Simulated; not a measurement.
# SmPb2: what a guessed cell relaxes into

The task: take a trial cell of SmPb2 to zero force and stress.

Computed with an electronic-structure code (DFT PBE, scalar-relativistic, plane waves, PAW; 4f electrons in the core of a trivalent norm-conserving potential, unless a step's input says otherwise).

2 further runs of the same task are left out: 1 that didn't finish, 1 set aside as unsound or not needed.

## (1) The starting structure

It takes space group P6/mmm (No. 191, hexagonal). The conventional cell has a = 5.153 Å, b = 5.153 Å, c = 3.618 Å, α = 90.00°, β = 90.00°, γ = 120.00°. Sm (site symmetry 6/mmm) is surrounded by 12 Pb at 3.48 Å and 2 Sm at 3.62 Å. Pb (site symmetry -6m2) is surrounded by 5 Pb at 2.98 to 3.62 Å and 6 Sm at 3.48 Å.

Coordinates:

```
CELL_PARAMETERS angstrom
5.15292 0.00000 0.00000
-2.57646 4.46256 0.00000
0.00000 0.00000 3.61796
ATOMIC_POSITIONS crystal
Sm 0.00000 0.00000 0.00000
Pb 0.66667 0.33333 0.50000
Pb 0.33333 0.66667 0.50000
```

Recipe of the guess: species swapped into a database cell of LaHg2 (P6/mmm, No. 191), with Sm on the La sites and Pb on the Hg sites. Lengths come from tabulated atomic sizes and are only a guess.

## (2) Probe: one point on a coarse mesh

Contents of input.yaml:

```yaml
crystal:
  lattice:
    - [5.15292399, 0.0, 0.0]
    - [-2.57646199, 4.46256308, 0.0]
    - [0.0, 0.0, 3.61796436]
  atoms:
    - { symbol: Sm, position: [0.0, 0.0, 0.0] }
    - { symbol: Pb, position: [0.66666667, 0.33333333, 0.5] }
    - { symbol: Pb, position: [0.33333333, 0.66666667, 0.5] }
basis:
  ecutwfc: 690
kpoints:
  mp_grid: { grid: [6, 6, 6] }
hamiltonian:
  xc: pbe
  pseudopotentials:
    kind: paw
    paw: { Sm: "pseudopotentials/pbe/nc/lanthanide_3plus/Sm.nc.paw" }
scf:
  occupations: { method: gaussian, width: 0.1 }
  lower_state_search: "off"
output:
  forces: true
  stress: true
  eigenvalues: true
```

On the command line:

```console
> dft run input.yaml --threads 1 --pin off --max-ram 2560MiB --backend cpu --events-out ev --progress --plain --runs-dir out
```

Log, shortened:

```text
Warning: RAYON_NUM_THREADS=1 ignored (pool sized by the plan → 1); use --threads N
Sm: read from a norm-conserving record beside PAW files; such a site has no one-centre terms, and under a hybrid no exact exchange with its core (scaled_semilocal), whatever hamiltonian.pseudopotentials.frozen_core_exchange says
[...]
Pseudopotentials: kind: paw
Pseudopotential: Sm, nc, valence charge 11, recommended cutoff 680.284656 eV (normal), <dir>
Pseudopotential: Pb, paw, valence charge 14, recommended cutoff 420 eV (normal), Pb.paw
Functional definition: PBE
[...]
Crystal: 3 atoms, lattice volume = 83.196 Å³
Basis set: ecut = 690 eV, 3435 PW (Γ), exchange–correlation on 90×90×64 points (8 copies of the dense FFT grid, shifted against one another)
[...]
SCF iter   9: F=-24903.560602 eV  HF=-24903.560602 eV  |F-HF|=5.37e-9  |Δ(HF+E_count)|=   7.87e-8  Δρ=3.52e-6  dr2=8.96e-9  ethr=2.56e-10  ⟨swp⟩=8.5  Hψ=3881  notcnv=0
[...]
SCF converged after 9 iterations
Free energy (F): -24903.560602 eV
[...]
E sigma→0 (E₀):  -24903.557608 eV
Entropy (-TS):   -0.005987 eV (-1.996 meV/atom)
Fermi energy:    12.764452 eV
[...]
--- Forces (eV/Å), atoms counted from 1 ---
  atom   1  Sm     0.00000000     0.00000000    -0.00000000
  atom   2  Pb    -0.00000000     0.00000000     0.00000000
  atom   3  Pb     0.00000000    -0.00000000    -0.00000000
[...]
--- Stress (GPa, compression-positive) ---
        8.697927       0.000000       0.000000
        0.000000       8.697927       0.000000
        0.000000       0.000000       5.506621
  P = ⅓ Tr σ = 7.6342 GPa (76.342 kbar)
--- Band table (eV; the first three rows and the last of 28) ---
[... band rows left out ...]
[...]
```

Wall time 8 s (1 thread of Arm Neoverse V1, shared host); peak memory 0.39 GiB.

Read-out: pressure 7.6 GPa, largest force 0.00 eV/Å, gap on this mesh none (metal). A guess like this is first relaxed loosely on the coarse mesh.

## (3) Rough relaxation on the coarse mesh

Changes to input.yaml since step 2:

```diff
@@ -25 +25,6 @@
   eigenvalues: true
+relax:
+  adjacent_minimum: "off"
+  f_tol: 0.04
+  max_steps: 70
+  cell: { stress_tol: 0.4 }
```

On the command line:

```console
> dft run input.yaml --threads 1 --pin off --max-ram 2560MiB --backend cpu --events-out ev --progress --plain --runs-dir out
```

Log:

```text
Warning: RAYON_NUM_THREADS=1 ignored (pool sized by the plan → 1); use --threads N
Sm: read from a norm-conserving record beside PAW files; such a site has no one-centre terms, and under a hybrid no exact exchange with its core (scaled_semilocal), whatever hamiltonian.pseudopotentials.frozen_core_exchange says
Engine: dft, aarch64-unknown-linux-gnu
[... 4 set-up lines as earlier in the session ...]
  parameter kappa = 0.804
  parameter beta = 0.06672455060314922
  exchange = pbe_x(kappa = kappa, mu = beta*pi^2/3)
  correlation = pbe_c(beta = beta)
Crystal: 3 atoms, lattice volume = 83.196 Å³
Basis set: ecut = 690 eV, 3435 PW (Γ), exchange–correlation on 90×90×64 points (8 copies of the dense FFT grid, shifted against one another)
Bands: 24, of which v1, the nominal top of the filled ones, is band 20 counted from 1 (19 counted from 0)
Symmetry: 24 space group operations
Space group: P6/mmm (ITA 191), of the structure as read, at distance tolerance 4.4e-5 Å
k-points: 28 of 216
Non-local potential: Sm, projectors of the file, l = 0: 2, l = 1: 2, l = 2: 2, l = 3: 1
Non-local potential: Pb, projectors of the file, l = 0: 2, l = 1: 2, l = 2: 2, l = 3: 2
PAW form: soft (Blöchl's): semilocal exchange-correlation on the pseudo side does not see the compensation charge
PAW one-centre angular grid: Pb, 590 points (default); XC on 64 Gauss nodes
Initial density: superposition of atomic densities (chi_scale 0.1, normalization cell, long waves kept (reshape's long-wave potential 0.00 eV rms))
Initial wavefunctions: pseudopotential atomic-orbital guess
Functional: x = pbe(κ = 0.804, μ = 0.2195149727645171), c = pbe(β = 0.06672455060314922)
SCF iter   1: F=—  HF=-24905.703870 eV  |F-HF|=—  |Δ(HF+E_count)|=         —  Δρ=5.42e-2  dr2=8.45e0  ethr=3.10e-3  ⟨swp⟩=6.4  Hψ=3389  notcnv=0
preconditioner: auto → Kerker (q_TF=auto, 2.405 Å⁻¹)  [metal: Δε(μ)=0.008 eV  Ē_g=14.289 eV  σ=0.100 eV  W_gap=0.05  n_scr=20 (ndim 8)  ℏωp=24.8 eV  f_vac=0.000  D(μ)=4.02/eV (n_scr^D=32)]
SCF iter   2: F=—  HF=-24904.034730 eV  |F-HF|=—  |Δ(HF+E_count)|=    1.67e0  Δρ=2.45e-2  dr2=1.80e0  ethr=3.10e-3  ⟨swp⟩=3.4  Hψ=1559  notcnv=0  defer=4
SCF iter   3: F=—  HF=-24903.564725 eV  |F-HF|=—  |Δ(HF+E_count)|=   4.70e-1  Δρ=5.83e-3  dr2=7.24e-2  ethr=3.10e-3  ⟨swp⟩=3.4  Hψ=1351  notcnv=0  defer=4
SCF iter   4: F=—  HF=-24903.563005 eV  |F-HF|=—  |Δ(HF+E_count)|=   1.72e-3  Δρ=3.26e-3  dr2=7.72e-3  ethr=1.86e-4  ⟨swp⟩=3.1  Hψ=1765  notcnv=0  defer=10
SCF iter   5: F=—  HF=-24903.561024 eV  |F-HF|=—  |Δ(HF+E_count)|=   1.98e-3  Δρ=1.06e-3  dr2=1.34e-3  ethr=1.98e-5  ⟨swp⟩=2.9  Hψ=1208  notcnv=0  defer=10
SCF iter   6: F=—  HF=-24903.560647 eV  |F-HF|=—  |Δ(HF+E_count)|=   3.77e-4  Δρ=3.57e-4  dr2=1.39e-4  ethr=3.43e-6  ⟨swp⟩=2.7  Hψ=1303  notcnv=0  defer=10
SCF iter   7: F=—  HF=-24903.560607 eV  |F-HF|=—  |Δ(HF+E_count)|=   4.00e-5  Δρ=7.51e-5  dr2=6.70e-6  ethr=3.57e-7  ⟨swp⟩=2.8  Hψ=1230  notcnv=0  defer=10
SCF iter   8: F=—  HF=-24903.560602 eV  |F-HF|=—  |Δ(HF+E_count)|=   4.83e-6  Δρ=1.93e-5  dr2=2.43e-7  ethr=1.72e-8  ⟨swp⟩=2.1  Hψ=1152  notcnv=0  defer=10
SCF iter   9: F=-24903.560602 eV  HF=-24903.560602 eV  |F-HF|=5.25e-9  |Δ(HF+E_count)|=   7.91e-8  Δρ=3.50e-6  dr2=8.79e-9  ethr=2.56e-10  ⟨swp⟩=8.5  Hψ=3906  notcnv=0
SCF 1 converged in 9 iterations: F = -24903.560602 eV  dr2 = 8.79e-9
relax step   1: F+E_penalty+E_count = -24903.56060202 eV  Δ(F+E_penalty+E_count) = +0.000e0 eV  max|allowed force component| = 5.181e-16 eV/Å  Δτ_max = 0.0000 Å  P = +7.634 GPa  Ω = 83.196 Å³  (9 SCF iters, dr2 threshold 1.00e-7 eV, accepted)
Crystal: 3 atoms, lattice volume = 94.423 Å³
Basis set: ecut = 690 eV, 3897 PW (Γ), exchange–correlation on 90×90×64 points (8 copies of the dense FFT grid, shifted against one another)
Initial density: handed on by an earlier stage of this run
Initial wavefunctions: those handed on with the density
iter 1 solved again at ethr=5.51e-4 eV; its pass at ethr=3.10e-3 eV (dr2=2.15e-1 eV) is discarded
SCF iter   1: F=—  HF=-24903.844973 eV  |F-HF|=—  |Δ(HF+E_count)|=         —  Δρ=7.38e-3  dr2=2.17e-1  ethr=5.51e-4  ⟨swp⟩=1.8  Hψ=5002  notcnv=0
preconditioner: auto → Kerker (q_TF=auto, 2.354 Å⁻¹)  [metal: Δε(μ)=0.096 eV  Ē_g=15.678 eV  σ=0.100 eV  W_gap=0.47  n_scr=26 (ndim 8)  ℏωp=23.2 eV  f_vac=0.000  D(μ)=1.35/eV (n_scr^D=6)]
SCF iter   2: F=—  HF=-24903.805792 eV  |F-HF|=—  |Δ(HF+E_count)|=   3.92e-2  Δρ=4.27e-3  dr2=7.04e-2  ethr=5.51e-4  ⟨swp⟩=2.1  Hψ=849  notcnv=0
SCF iter   3: F=—  HF=-24903.789697 eV  |F-HF|=—  |Δ(HF+E_count)|=   1.61e-2  Δρ=7.33e-4  dr2=4.36e-4  ethr=1.80e-4  ⟨swp⟩=2.6  Hψ=1089  notcnv=0
SCF iter   4: F=—  HF=-24903.789953 eV  |F-HF|=—  |Δ(HF+E_count)|=   2.55e-4  Δρ=2.51e-4  dr2=6.88e-5  ethr=1.12e-6  ⟨swp⟩=2.7  Hψ=1343  notcnv=0  defer=2
SCF iter   5: F=—  HF=-24903.789956 eV  |F-HF|=—  |Δ(HF+E_count)|=   3.76e-6  Δρ=8.80e-5  dr2=9.32e-6  ethr=1.76e-7  ⟨swp⟩=2.2  Hψ=1265  notcnv=0  defer=2
SCF iter   6: F=—  HF=-24903.789955 eV  |F-HF|=—  |Δ(HF+E_count)|=   1.11e-6  Δρ=2.20e-5  dr2=9.88e-7  ethr=2.39e-8  ⟨swp⟩=3.0  Hψ=1240  notcnv=0  defer=2
SCF iter   7: F=-24903.789955 eV  HF=-24903.789955 eV  |F-HF|=8.37e-9  |Δ(HF+E_count)|=   1.47e-7  Δρ=4.45e-6  dr2=3.02e-8  ethr=7.69e-10  ⟨swp⟩=7.5  Hψ=3374  notcnv=0
SCF 2 converged in 7 iterations: F = -24903.789955 eV  dr2 = 3.02e-8
relax step   2: F+E_penalty+E_count = -24903.78995514 eV  Δ(F+E_penalty+E_count) = -2.294e-1 eV  max|allowed force component| = 2.467e-16 eV/Å  Δτ_max = 0.0000 Å  P = -0.435 GPa  Ω = 94.423 Å³  energy of the carried Pulay correction = -7.766e-5 eV  (7 SCF iters, dr2 threshold 3.00e-7 eV, accepted)
Crystal: 3 atoms, lattice volume = 93.675 Å³
Basis set: ecut = 690 eV, 3861 PW (Γ), exchange–correlation on 90×90×64 points (8 copies of the dense FFT grid, shifted against one another)
iter 1 solved again at ethr=5.45e-6 eV; its pass at ethr=3.10e-3 eV (dr2=2.12e-3 eV) is discarded
SCF iter   1: F=—  HF=-24903.792412 eV  |F-HF|=—  |Δ(HF+E_count)|=         —  Δρ=7.50e-4  dr2=2.16e-3  ethr=5.45e-6  ⟨swp⟩=2.4  Hψ=4315  notcnv=0
preconditioner: auto → Kerker (q_TF=auto, 2.358 Å⁻¹)  [metal: Δε(μ)=0.068 eV  Ē_g=15.448 eV  σ=0.100 eV  W_gap=0.36  n_scr=26 (ndim 8)  ℏωp=23.3 eV  f_vac=0.000  D(μ)=1.94/eV (n_scr^D=8)]
SCF iter   2: F=—  HF=-24903.792055 eV  |F-HF|=—  |Δ(HF+E_count)|=   3.57e-4  Δρ=4.28e-4  dr2=7.42e-4  ethr=5.45e-6  ⟨swp⟩=1.5  Hψ=693  notcnv=0
SCF iter   3: F=—  HF=-24903.791902 eV  |F-HF|=—  |Δ(HF+E_count)|=   1.52e-4  Δρ=8.24e-5  dr2=8.97e-6  ethr=1.90e-6  ⟨swp⟩=2.1  Hψ=901  notcnv=0
SCF iter   4: F=—  HF=-24903.791907 eV  |F-HF|=—  |Δ(HF+E_count)|=   4.46e-6  Δρ=3.36e-5  dr2=3.68e-6  ethr=2.30e-8  ⟨swp⟩=3.2  Hψ=1447  notcnv=0
SCF iter   5: F=—  HF=-24903.791906 eV  |F-HF|=—  |Δ(HF+E_count)|=   8.20e-7  Δρ=9.57e-6  dr2=3.27e-7  ethr=9.43e-9  ⟨swp⟩=2.0  Hψ=919  notcnv=0
SCF iter   6: F=-24903.791906 eV  HF=-24903.791906 eV  |F-HF|=4.25e-9  |Δ(HF+E_count)|=   5.25e-8  Δρ=2.21e-6  dr2=1.03e-8  ethr=7.69e-10  ⟨swp⟩=6.6  Hψ=3194  notcnv=0
SCF 3 converged in 6 iterations: F = -24903.791906 eV  dr2 = 1.03e-8
relax step   3: F+E_penalty+E_count = -24903.79190595 eV  Δ(F+E_penalty+E_count) = -1.951e-3 eV  max|allowed force component| = 4.441e-16 eV/Å  Δτ_max = 0.0000 Å  P = -0.091 GPa  Ω = 93.675 Å³  energy of the carried Pulay correction = -7.286e-5 eV  (6 SCF iters, dr2 threshold 3.00e-7 eV, accepted)
Crystal: 3 atoms, lattice volume = 92.876 Å³
Basis set: ecut = 690 eV, 3813 PW (Γ), exchange–correlation on 90×90×64 points (8 copies of the dense FFT grid, shifted against one another)
iter 1 solved again at ethr=1.72e-5 eV; its pass at ethr=3.10e-3 eV (dr2=6.71e-3 eV) is discarded
SCF iter   1: F=—  HF=-24903.795457 eV  |F-HF|=—  |Δ(HF+E_count)|=         —  Δρ=1.45e-3  dr2=6.89e-3  ethr=1.72e-5  ⟨swp⟩=2.6  Hψ=4519  notcnv=0
preconditioner: auto → Kerker (q_TF=auto, 2.361 Å⁻¹)  [metal: Δε(μ)=0.094 eV  Ē_g=15.458 eV  σ=0.100 eV  W_gap=0.49  n_scr=26 (ndim 8)  ℏωp=23.4 eV  f_vac=0.000  D(μ)=2.39/eV (n_scr^D=8)]
SCF iter   2: F=—  HF=-24903.794374 eV  |F-HF|=—  |Δ(HF+E_count)|=   1.08e-3  Δρ=8.32e-4  dr2=2.42e-3  ethr=1.72e-5  ⟨swp⟩=1.5  Hψ=717  notcnv=0
SCF iter   3: F=—  HF=-24903.793842 eV  |F-HF|=—  |Δ(HF+E_count)|=   5.32e-4  Δρ=1.32e-4  dr2=2.52e-5  ethr=6.20e-6  ⟨swp⟩=2.1  Hψ=953  notcnv=0
SCF iter   4: F=—  HF=-24903.793844 eV  |F-HF|=—  |Δ(HF+E_count)|=   2.56e-6  Δρ=4.34e-5  dr2=6.66e-6  ethr=6.45e-8  ⟨swp⟩=2.3  Hψ=1244  notcnv=0
SCF iter   5: F=—  HF=-24903.793843 eV  |F-HF|=—  |Δ(HF+E_count)|=   1.48e-6  Δρ=1.07e-5  dr2=1.53e-7  ethr=1.71e-8  ⟨swp⟩=2.1  Hψ=1091  notcnv=0
SCF iter   6: F=—  HF=-24903.793839 eV  |F-HF|=—  |Δ(HF+E_count)|=   3.61e-6  Δρ=2.29e-6  dr2=5.16e-9  ethr=3.91e-10  ⟨swp⟩=2.5  Hψ=1256  notcnv=0
SCF iter   7: F=-24903.793839 eV  HF=-24903.793839 eV  |F-HF|=5.82e-11  |Δ(HF+E_count)|=   1.58e-9  Δρ=4.92e-7  dr2=2.45e-10  ethr=4.92e-12  ⟨swp⟩=6.9  Hψ=3459  notcnv=0
SCF 4 converged in 7 iterations: F = -24903.793839 eV  dr2 = 2.45e-10
relax step   4: F+E_penalty+E_count = -24903.79383937 eV  Δ(F+E_penalty+E_count) = -1.933e-3 eV  max|allowed force component| = 1.850e-16 eV/Å  Δτ_max = 0.0000 Å  P = +0.227 GPa  Ω = 92.876 Å³  energy of the carried Pulay correction = -6.781e-5 eV  (7 SCF iters, accepted)
Basis set: ecut = 690 eV, 3813 PW (Γ), exchange–correlation on 96×96×64 points (8 copies of the dense FFT grid, shifted against one another)
Initial wavefunctions: pseudopotential atomic-orbital guess (no wavefunctions were taken with the density)
iter 1 solved again at ethr=4.87e-8 eV; its pass at ethr=3.10e-3 eV (dr2=1.90e-5 eV) is discarded
SCF iter   1: F=—  HF=-24903.794308 eV  |F-HF|=—  |Δ(HF+E_count)|=         —  Δρ=7.12e-5  dr2=2.89e-7  ethr=4.87e-8  ⟨swp⟩=5.2  Hψ=6187  notcnv=0
preconditioner: auto → Kerker (q_TF=auto, 2.361 Å⁻¹)  [metal: Δε(μ)=0.071 eV  Ē_g=15.484 eV  σ=0.100 eV  W_gap=0.38  n_scr=26 (ndim 8)  ℏωp=23.4 eV  f_vac=0.000  D(μ)=2.31/eV (n_scr^D=8)]
SCF iter   2: F=—  HF=-24903.794353 eV  |F-HF|=—  |Δ(HF+E_count)|=   4.43e-5  Δρ=3.72e-5  dr2=7.89e-8  ethr=7.41e-10  ⟨swp⟩=2.6  Hψ=1277  notcnv=0
SCF iter   3: F=-24903.794354 eV  HF=-24903.794354 eV  |F-HF|=8.73e-11  |Δ(HF+E_count)|=   1.10e-6  Δρ=8.46e-7  dr2=3.71e-10  ethr=4.92e-12  ⟨swp⟩=6.4  Hψ=4279  notcnv=0
SCF 5 converged in 3 iterations: F = -24903.794354 eV  dr2 = 3.71e-10
relax step   5: F+E_penalty+E_count = -24903.79435370 eV  Δ(F+E_penalty+E_count) = -5.143e-4 eV  max|allowed force component| = 2.467e-16 eV/Å  Δτ_max = 0.0000 Å  P = +0.245 GPa  Ω = 92.876 Å³  stress off target by 3.53e-1 GPa  SCF on the basis re-selected at this cell (its energy is not comparable with the rows above)  (3 SCF iters)
basis re-selected at this cell: Δ(F+E_penalty+E_count) = -5.143e-4 eV, ΔP = +0.019 GPa vs the last step (what re-selecting the basis moved, of the pressure what is left beyond the Pulay correction that the steps carried, after the strain that the cell walked since its last selection, with what the two solves' SCF thresholds leave and, on support functions, any second-order correction that the steps lacked; it is no measure of the basis error at this ecutwfc). The dense FFT grid was sized anew with the basis: this SCF ran on 48×48×32 points, the steps before it on 45×45×32, so part of this shift can come from that change (see relax.cell in the input reference). This SCF's stress stands 3.53e-1 GPa from its target on what of the cell is left free (relax.cell.stress_tol is 4.00e-1 GPa) and its largest allowed force component is 2.47e-16 eV/Å (relax.f_tol is 4.00e-2 eV/Å): within both
SCF converged after 3 iterations
Free energy (F): -24903.794354 eV
Harris-Foulkes:  -24903.794354 eV  (|F-HF|=8.73e-11)
Internal energy: -24903.782802 eV  (E = F + TS)
E sigma→0 (E₀):  -24903.788578 eV
Entropy (-TS):   -0.011551 eV (-3.850 meV/atom)
Fermi energy:    11.117894 eV
--- Per-component energies (eV) ---
  E_band       = -158.440278
  E_kinetic    = 838.663186
  E_local      = -2578.706494  (includes V_loc(G=0)·N_el)
  E_nonlocal   = 731.828435
  E_hartree    = 988.050644
  E_xc         = -712.456218
  E_vxc        = -451.180624  (∫ρ·V_xc dr)
  E_paw        = -20814.457355  (= ΣΔE_a)
  E_vpaw       = -675.146513  (= ΣTr[D̂ρ^β])
  E_aug_tail   = -0.000002  (compensation charges beyond the density's cutoff)
  E_ewald      = -3356.704999
  E_smearing   = -0.011551  (= −TS)
  E_closure    = 0.000000  (closes the sum)
  Σ components = -24903.794354   (vs F -24903.794354, Δ=0.00e0)
--- Forces (eV/Å), atoms counted from 1 ---
  atom   1  Sm    -0.00000000     0.00000000     0.00000000
  atom   2  Pb     0.00000000    -0.00000000     0.00000000
  atom   3  Pb    -0.00000000     0.00000000    -0.00000000
  max |Σ_I F_I| component: 1.48e-16 eV/Å
--- Stress (GPa, compression-positive) ---
        0.353350      -0.000000       0.000000
       -0.000000       0.353350       0.000000
        0.000000       0.000000       0.028622
  P = ⅓ Tr σ = 0.2451 GPa (2.451 kbar)
--- Band table (eV; the first three rows and the last of 28) ---
  k-point 0: bands = ["-30.8032", "-10.2086", "-10.2086", "-9.8824", "-5.8115", "-5.7339", "-5.7339", "-5.6382", "-5.6382", "-5.5418", "-5.5418", "-5.5349", "-5.4825", "-5.4825", "0.2622", "4.8378", "8.3085", "8.3085", "10.3410", "12.0915", "12.0915", "13.3175", "13.9452", "13.9452"]
  k-point 1: bands = ["-30.7967", "-10.1959", "-10.1959", "-9.9931", "-5.7736", "-5.7324", "-5.7324", "-5.6571", "-5.6571", "-5.5446", "-5.5446", "-5.4922", "-5.4922", "-5.4886", "0.5417", "5.0705", "8.6336", "8.6336", "10.3171", "11.4298", "11.4298", "11.4697", "14.6977", "14.6977"]
  k-point 2: bands = ["-30.7837", "-10.2061", "-10.1704", "-10.1704", "-5.7291", "-5.7291", "-5.6988", "-5.6949", "-5.6949", "-5.5501", "-5.5501", "-5.5116", "-5.5116", "-5.3953", "1.2488", "5.6723", "7.9499", "9.5344", "9.5344", "10.5913", "10.5913", "12.7343", "13.2372", "13.2372"]
  k-point 27: bands = ["-30.7770", "-10.3028", "-10.1646", "-10.1646", "-5.9004", "-5.7412", "-5.7412", "-5.7401", "-5.6147", "-5.6147", "-5.5052", "-5.3985", "-5.3985", "-5.3418", "3.0835", "3.0835", "8.7148", "8.7148", "8.7467", "11.2820", "11.2820", "12.0432", "13.6425", "13.6425"]
--- Relaxed structure (4 steps of the walk, 4 accepted, 1 SCFs on fresh bases) ---
  F+E_penalty+E_count = -24903.79435370 eV   max|allowed force component| = 2.467e-16 eV/Å   (the final SCF, on the basis selected at the relaxed cell)
  cell:  # Å, volume = 92.8763 Å³
    - [5.410317713096037, -3.0309473518375033e-9, -3.6373079770656584e-33]
    - [-2.7051588539231415, 4.68547258360157, 2.0811540792164464e-33]
    - [-2.128184996029965e-33, -1.0640924980149825e-34, 3.663772533619493]
  atoms:
    - { symbol: Sm, position: [-5.4723306449357554e-34, -4.795276027221323e-35, -1.12749220623063e-35] }
    - { symbol: Pb, position: [0.6666666666666666, 0.3333333333333333, 0.5] }
    - { symbol: Pb, position: [0.33333333333333326, 0.6666666666666667, 0.5] }
```

Wall time 38 s (1 thread of Arm Neoverse V1, shared host); peak memory 0.42 GiB.

The steps of the relaxation:

```csv
step,energy from step 1 (eV/cell),largest force component (eV/Å),pressure (GPa),volume (Å³)
1,0.0000,0.0000,7.63,83.20
2,-0.2294,0.0000,-0.43,94.42
3,-0.2313,0.0000,-0.09,93.68
4,-0.2332,0.0000,0.23,92.88
5,-0.2338,0.0000,0.25,92.88
```

Step 1 is the start. Step 5 repeats the geometry before it on a plane-wave basis chosen anew for that cell, so its energy need not be comparable with the rows above.

|  | before | after | change |
| --- | --- | --- | --- |
| a (Å) | 5.153 | 5.410 | +5.0 % |
| b (Å) | 5.153 | 5.410 | +5.0 % |
| c (Å) | 3.618 | 3.664 | +1.3 % |
| volume (Å³/atom) | 27.73 | 30.96 | +11.6 % |
| shortest distance (Å) | 2.975 | 3.124 | +5.0 % |
| space group (0.01 Å) | P6/mmm | P6/mmm | same |

Forces and stress were held to the start's 24 operations: a distortion of lower symmetry was not tested.

(Part 1 of 4 ends here.)
